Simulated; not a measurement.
# GeH2Br+ (quintet): inputs that go wrong

4 inputs are run for GeH2Br+ (quintet) as typed; the log has to tell whether the result can be used and what must change.

Computed with an electronic-structure code, Gaussian basis. Level: the settings change from run to run.

26 further runs of the same task are left out: 13 that didn't finish, 13 set aside as unsound or not needed.

**1. The system**

The geometry is a PBE0/def2-TZVP stationary point (not a proven minimum) of the parent state, kept for this charge and spin. No spin-orbit coupling is included. The filled d shell of Ge, Br may be among the frozen orbitals whatever the setting's name suggests; the logs give the count.

4 atoms, charge 1, spin multiplicity 5.

Atoms are counted from 1 here; the program's logs count them from 0.

Bond lengths: Ge1–Br2 2.790 Å, Ge1–H3 1.574 Å, Ge1–H4 1.646 Å. Angles: Br2–Ge1–H3 155.4°, Br2–Ge1–H4 44.3°, H3–Ge1–H4 111.1°.

**2. Input 1**

The input, in.yaml:

```yaml
crystal:
  periodic: [false, false, false]
  atoms:
    - {symbol: Ge, position_ang: [-0.000002, 0.461112, 0.627548]}
    - {symbol: Br, position_ang: [-0.000001, 0.417603, -2.162594]}
    - {symbol: H, position_ang: [0.000013, -0.172647, 2.068221]}
    - {symbol: H, position_ang: [-0.000010, -0.706068, -0.533175]}
basis:
  gaussian: {orbitals: 6-31G}
total_charge: 1
magnetization: {spin_polarized: false, initial_magnetization: 4}
correlation: {method: sc_nevpt2, electrons: outside_noble_gas}
```

Run with:

```sh
> dft run in.yaml --threads 1 --pin off --events-out ev --progress --plain --max-ram 2393MiB
```

Output:

```text
Error: this correlation method needs an active space: name one as the reference
```

It took 0.03 s on 1 thread of Arm Neoverse V2, shared host.

What is wrong: The run was refused. This method needs an active space and has none. To mend it, add an active_space block.

**3. Input 2**

The input, in.yaml:

```yaml
crystal:
  periodic: [false, false, false]
  atoms:
    - {symbol: Ge, position_ang: [-0.000002, 0.461112, 0.627548]}
    - {symbol: Br, position_ang: [-0.000001, 0.417603, -2.162594]}
    - {symbol: H, position_ang: [0.000013, -0.172647, 2.068221]}
    - {symbol: H, position_ang: [-0.000010, -0.706068, -0.533175]}
basis:
  gaussian: {orbitals: cc-pVDZ}
total_charge: 1
magnetization: {spin_polarized: false, initial_magnetization: 4}
correlation: {method: mp4, electrons: outside_noble_gas}
accuracy: high
scf: {lower_state_search: off}
output: {forces: true}
```

The command is unchanged.

Output:

```text
Error: YAML parse error: error: line 12 column 23: unknown variant `mp4`, expected one of mp2, rpa, ccsd, ccsd_t, bccd, bccd_t, ccsdt, ccsdt_q, ccsdt_q_b, ccsdtq, fci, sc_nevpt2, fic_nevpt4_sd, fic_mrcisd_q, fic_mrcisd_q_relaxed
  --> <input>:12:23
   |
10 | total_charge: 1
11 | magnetization: {spin_polarized: false, initial_magnetization: 4}
12 | correlation: {method: mp4, electrons: outside_noble_gas}
   |                       ^ unknown variant `mp4`, expected one of mp2, rpa, ccsd, ccsd_t, bccd, bccd_t, ccsdt, ccsdt_q, ccsdt_q_b, ccsdtq, fci, sc_nevpt2, fic_nevpt4_sd, fic_mrcisd_q, fic_mrcisd_q_relaxed
13 | accuracy: high
14 | scf: {lower_state_search: off}
   |
```

Run time: 0.03 s. Hardware: 1 thread of Arm Neoverse V2, shared host.

Diagnosis: The run was refused. The method's name isn't one that the program knows. Fix: name one from the list in the message.

**4. Input 3**

The input, in.yaml:

```yaml
crystal:
  periodic: [false, false, false]
  atoms:
    - {symbol: Ge, position_ang: [-0.000002, 0.461112, 0.627548]}
    - {symbol: Br, position_ang: [-0.000001, 0.417603, -2.162594]}
    - {symbol: H, position_ang: [0.000013, -0.172647, 2.068221]}
    - {symbol: H, position_ang: [-0.000010, -0.706068, -0.533175]}
basis:
  gaussian: {orbitals: def2-SVP}
total_charge: 1
magnetization: {spin_polarized: false, initial_magnetization: 4}
hamiltonian: {xc: {name: B3LYP}}
correlation: {method: ccsd_t, frozen_orbitals: {Ge: 9}}
```

Launched as before.

Output:

```text
Functional definition: B3LYP
  name "B3LYP"
  cite "Stephens, Devlin, Chabalowski & Frisch, J. Phys. Chem. 98, 11623 (1994) doi:10.1021/j100096a001"
  cite "Becke, Phys. Rev. A 38, 3098 (1988) doi:10.1103/PhysRevA.38.3098"
  cite "Lee, Yang & Parr, Phys. Rev. B 37, 785 (1988) doi:10.1103/PhysRevB.37.785"
  cite "Vosko, Wilk & Nusair, Can. J. Phys. 58, 1200 (1980) doi:10.1139/p80-159"
  parameter a0 = 0.2
  parameter ax = 0.72
  parameter ac = 0.81
  exchange = (1 - a0 - ax)*slater_x + ax*b88_x + a0*exact_x
  correlation = (1 - ac)*vwn_rpa_c + ac*lyp_c
Error: "frozen_orbitals" has no count for Br
```

Wall time 0.06 s (1 thread of Arm Neoverse V2, shared host).

Diagnosis: The run was refused. The frozen-orbital counts are incomplete or too large. Cure: leave frozen_orbitals out, or give each element a count that its core has.

**5. Input 4**

The input, in.yaml:

```yaml
crystal:
  periodic: [false, false, false]
  atoms:
    - {symbol: Ge, position_ang: [-0.000002, 0.461112, 0.627548]}
    - {symbol: Br, position_ang: [-0.000001, 0.417603, -2.162594]}
    - {symbol: H, position_ang: [0.000013, -0.172647, 2.068221]}
    - {symbol: H, position_ang: [-0.000010, -0.706068, -0.533175]}
basis:
  gaussian: {orbitals: STO-3G}
total_charge: 1
magnetization: {spin_polarized: false, initial_magnetization: 4}
correlation: {active_space: {ras: {orbitals: [4, 4, 2], electrons: 32, max_holes: 2, max_particles: 2}, fixed_orbitals: true}}
scf: {lower_state_search: full}
```

Same command.

Output:

```text
Functional definition: HF
  name "HF"
  cite "Fock, Z. Phys. 61, 126 (1930) doi:10.1007/BF01340294"
  parent pbe
  exchange = exact_x
  correlation = 0
380 factors; integrals over basis functions are off by at most 1.9e-5 eV
mean field evaluation 1: about -125094.3326 eV, gradient 4.7e0 eV
mean field evaluation 2: about -125094.3575 eV, gradient 4.7e0 eV
mean field evaluation 4: about -125094.7819 eV, gradient 8.8e-1 eV
mean field evaluation 8: about -125094.8048 eV, gradient 9.4e-7 eV
mean field evaluation 16: about -125094.5446 eV, gradient 5.1e-1 eV
mean field evaluation 32: about -125077.9308 eV, gradient 2.3e1 eV
mean field evaluation 64: about -125094.7657 eV, gradient 6.8e-1 eV
mean field evaluation 96: about -125094.8048 eV, gradient 9.3e-7 eV
mean field -125094.80477899 eV, -4597.1492833239 hartree, gradient 2.4e-6 eV, S^2 6.000000; 10 other end points of the search recorded, 0 dependent functions left out
reference -125094.80477899 eV, -4597.1492833239 hartree; 36, 32 occupied and 2, 6 virtual orbitals, 380 factors
Error: 32 electrons in 10 orbitals form no window around the highest filled level of the reference
```

It took 1.9 s on 1 thread of Arm Neoverse V2, shared host.

Diagnosis: The run stopped with an error. The electron count of the restricted space is wrong. To mend it, count the correlated electrons again.

**6. Summary**

```tsv
input	level	ended	cause	time
1	'sc_nevpt2'/6-31G	refused	this method needs an active space and has none	0.03 s
2	'mp4'/cc-pVDZ	refused	the method's name isn't one that the program knows	0.03 s
3	CCSD(T)/def2-SVP	refused	the frozen-orbital counts are incomplete or too large	0.06 s
4	CISD/STO-3G	stopped by an error	the electron count of the restricted space is wrong	1.9 s
```

3 refused, 1 stopped by an error.
